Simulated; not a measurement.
# SnH2MeF (CH5FSn): a short trajectory

What does SnH2MeF (CH5FSn) do in its first 15 fs with a Nosé-Hoover thermostat, with the temperature set to 700 K?

Computed with an electronic-structure code, Gaussian basis. Level: BLYP/def2-SVP with D4 dispersion.

2 further runs of the same task are left out: 2 set aside as unsound or not needed.

### Step 1. Structure used throughout

The geometry comes from an earlier relaxation with PBE-D4 in a triple-zeta def2 set; it is a stationary point, not always the lowest conformer. Sn takes the def2 core potential; no spin-orbit term is included.

8 atoms, charge 0, spin multiplicity 1.

Atoms are counted from 1 here; the program's logs count them from 0.

Bond lengths: Sn1–H2 1.721 Å, Sn1–H3 1.721 Å, Sn1–C4 2.145 Å, Sn1–F8 1.958 Å, C4–H5 1.097 Å, C4–H6 1.097 Å, C4–H7 1.096 Å. Angles: H2–Sn1–H3 113.0°, H2–Sn1–C4 114.8°, H2–Sn1–F8 104.2°, H3–Sn1–C4 114.9°, H3–Sn1–F8 104.2°, C4–Sn1–F8 104.0°, Sn1–C4–H5 110.3°, Sn1–C4–H6 108.8°, Sn1–C4–H7 109.2°, H5–C4–H6 109.5°, H5–C4–H7 109.6°, H6–C4–H7 109.5°.

### Step 2. The run

The input, in.yaml:

```yaml
crystal:
  periodic: [false, false, false]
  atoms:
    - {symbol: Sn, position_ang: [0.546054, -0.704663, 0.389995]}
    - {symbol: H, position_ang: [0.483179, -0.871931, 2.101736]}
    - {symbol: H, position_ang: [2.133154, -0.901005, -0.245830]}
    - {symbol: C, position_ang: [-0.539609, 0.972788, -0.390239]}
    - {symbol: H, position_ang: [-0.116993, 1.910944, -0.008549]}
    - {symbol: H, position_ang: [-1.588074, 0.890049, -0.079771]}
    - {symbol: H, position_ang: [-0.480117, 0.962107, -1.484981]}
    - {symbol: F, position_ang: [-0.437603, -2.258288, -0.282360]}
basis:
  gaussian: {orbitals: def2-SVP}
hamiltonian: {xc: {name: BLYP}, dispersion: d4}
md: {timestep: 1 fs, n_steps: 15, ensemble: nvt_nose_hoover, temperature: 700, initial_velocities: maxwell_boltzmann, seed: 133}
scf: {omitted_lower_state_checks: [starts]}
```

On the command line:

```console
dft run in.yaml --threads 4 --pin off --events-out ev --progress --plain --max-ram 3916MiB
```

What it wrote, shortened:

```text
Functional definition: BLYP
  name "BLYP"
  cite "Becke, Phys. Rev. A 38, 3098 (1988) doi:10.1103/PhysRevA.38.3098"
  cite "Lee, Yang & Parr, Phys. Rev. B 37, 785 (1988) doi:10.1103/PhysRevB.37.785"
[...]
887 factors; their error is unknown
[...]
mean field -9661.29401192 eV, -355.0460062777 hartree, gradient 3.0e-5 eV, S^2 0.000000; 0 other end points of the search recorded, 0 dependent functions left out
[...]
reference -9661.29433640 eV, -355.0460182022 hartree; 21, 21 occupied and 58, 58 virtual orbitals, 887 factors
md step     0: t =     0.00 fs  T =   700.0 K  F+E_penalty+E_count = -9661.55523099 eV  E_kin = 0.542892 eV  conserved = -9661.01233899 eV  (25 SCF iters)
[...]
md step     4: t =     4.00 fs  T =   527.4 K  F+E_penalty+E_count = -9661.41298604 eV  E_kin = 0.409013 eV  conserved = -9661.00406416 eV  (28 SCF iters, 3 dispersion substeps)
[...]
md step     8: t =     8.00 fs  T =   395.6 K  F+E_penalty+E_count = -9661.30364962 eV  E_kin = 0.306775 eV  conserved = -9660.99735827 eV  (28 SCF iters, 3 dispersion substeps)
[...]
md step    12: t =    12.00 fs  T =   502.8 K  F+E_penalty+E_count = -9661.39399401 eV  E_kin = 0.389941 eV  conserved = -9661.00533886 eV  (28 SCF iters, 3 dispersion substeps)
[...]
md step    14: t =    14.00 fs  T =   357.3 K  F+E_penalty+E_count = -9661.27460099 eV  E_kin = 0.277098 eV  conserved = -9660.99920649 eV  (27 SCF iters, 3 dispersion substeps)
[...]
md step    15: t =    15.00 fs  T =   421.5 K  F+E_penalty+E_count = -9661.33007169 eV  E_kin = 0.326930 eV  conserved = -9661.00509190 eV  (11 SCF iters, 3 dispersion substeps)
Total energy: -9661.33039669 eV, -355.0473433936 hartree
Atom 0 at     0.577814    -0.707251     0.414815 Å, force    -0.966427    -0.119540    -1.572352 eV/Å
Atom 1 at     0.616108    -0.699924     2.103152 Å, force    -0.137524    -0.138821     0.680185 eV/Å
Atom 2 at     2.122458    -1.100027    -0.230213 Å, force     0.227714     0.098841    -0.087771 eV/Å
Atom 3 at    -0.661524     0.929373    -0.472501 Å, force     0.122155    -0.967452    -1.494472 eV/Å
Atom 4 at    -0.366085     1.911935    -0.121619 Å, force     0.190340     0.662829     0.330865 eV/Å
Atom 5 at    -1.696367     0.679617    -0.115079 Å, force     0.410086     0.177718    -0.415355 eV/Å
Atom 6 at    -0.566966     0.916892    -1.648137 Å, force    -0.303979    -0.167186     1.936239 eV/Å
Atom 7 at    -0.541891    -2.199723    -0.369814 Å, force     0.457635     0.453611     0.622661 eV/Å
Dipole moment:     0.233548     0.539104     0.205694 e Å
Checks for a lower state left out: starts
```

Run time: 11 s. Hardware: 4 threads of Arm Neoverse V1, shared host.

### Step 3. Frames and traces

Step by step, with energies from the first frame:

| time (fs) | T (K) | potential (meV) | conserved (meV) | C4–H5 (Å) |
| --- | --- | --- | --- | --- |
| 0.0 | 700 | 0.0 | 0.00 | 1.097 |
| 1.0 | 637 | 54.6 | 5.44 | 1.058 |
| 2.0 | 513 | 159.9 | 14.48 | 1.038 |
| 3.0 | 475 | 188.3 | 13.95 | 1.046 |
| 4.0 | 527 | 142.2 | 8.28 | 1.080 |
| 5.0 | 573 | 105.0 | 5.96 | 1.124 |
| 6.0 | 553 | 120.3 | 5.98 | 1.163 |
| 7.0 | 471 | 186.5 | 8.83 | 1.188 |
| 8.0 | 396 | 251.6 | 14.98 | 1.191 |
| 9.0 | 427 | 226.5 | 14.50 | 1.172 |
| 10.0 | 549 | 122.8 | 4.72 | 1.136 |
| 11.0 | 600 | 78.5 | -0.01 | 1.090 |
| 12.0 | 503 | 161.2 | 7.00 | 1.050 |
| 13.0 | 375 | 269.4 | 15.69 | 1.033 |
| 14.0 | 357 | 280.6 | 13.13 | 1.047 |
| 15.0 | 422 | 225.2 | 7.25 | 1.084 |

Positions (Å) and forces (eV/Å) at 15.0 fs:

```xyz
8

Sn    0.578   -0.707    0.415   -0.966   -0.120   -1.572
H     0.616   -0.700    2.103   -0.138   -0.139    0.680
H     2.122   -1.100   -0.230    0.228    0.099   -0.088
C    -0.662    0.929   -0.473    0.122   -0.967   -1.494
H    -0.366    1.912   -0.122    0.190    0.663    0.331
H    -1.696    0.680   -0.115    0.410    0.178   -0.415
H    -0.567    0.917   -1.648   -0.304   -0.167    1.936
F    -0.542   -2.200   -0.370    0.458    0.454    0.623
```

### Step 4. Summary of results

| quantity | value |
| --- | --- |
| length | 15 steps of 1.0 fs |
| temperature, first and last frame | 700, 422 K |
| temperature, second half | mean 454 K, from 357 to 600 K |
| swing of the potential | 281 meV |
| largest change of the conserved energy | 15.69 meV |
| range of C4–H5 | 1.033 to 1.191 Å |

**Reading.** The temperature starts at 700 K and ranges from 357 to 700 K; in so small a system it swings widely. The conserved energy moves by 15.69 meV, 5.6 % of the potential's swing. C4–H5 swings as far as any bond, by 0.16 Å; no bond breaks. A run of 15 fs gives no averages.
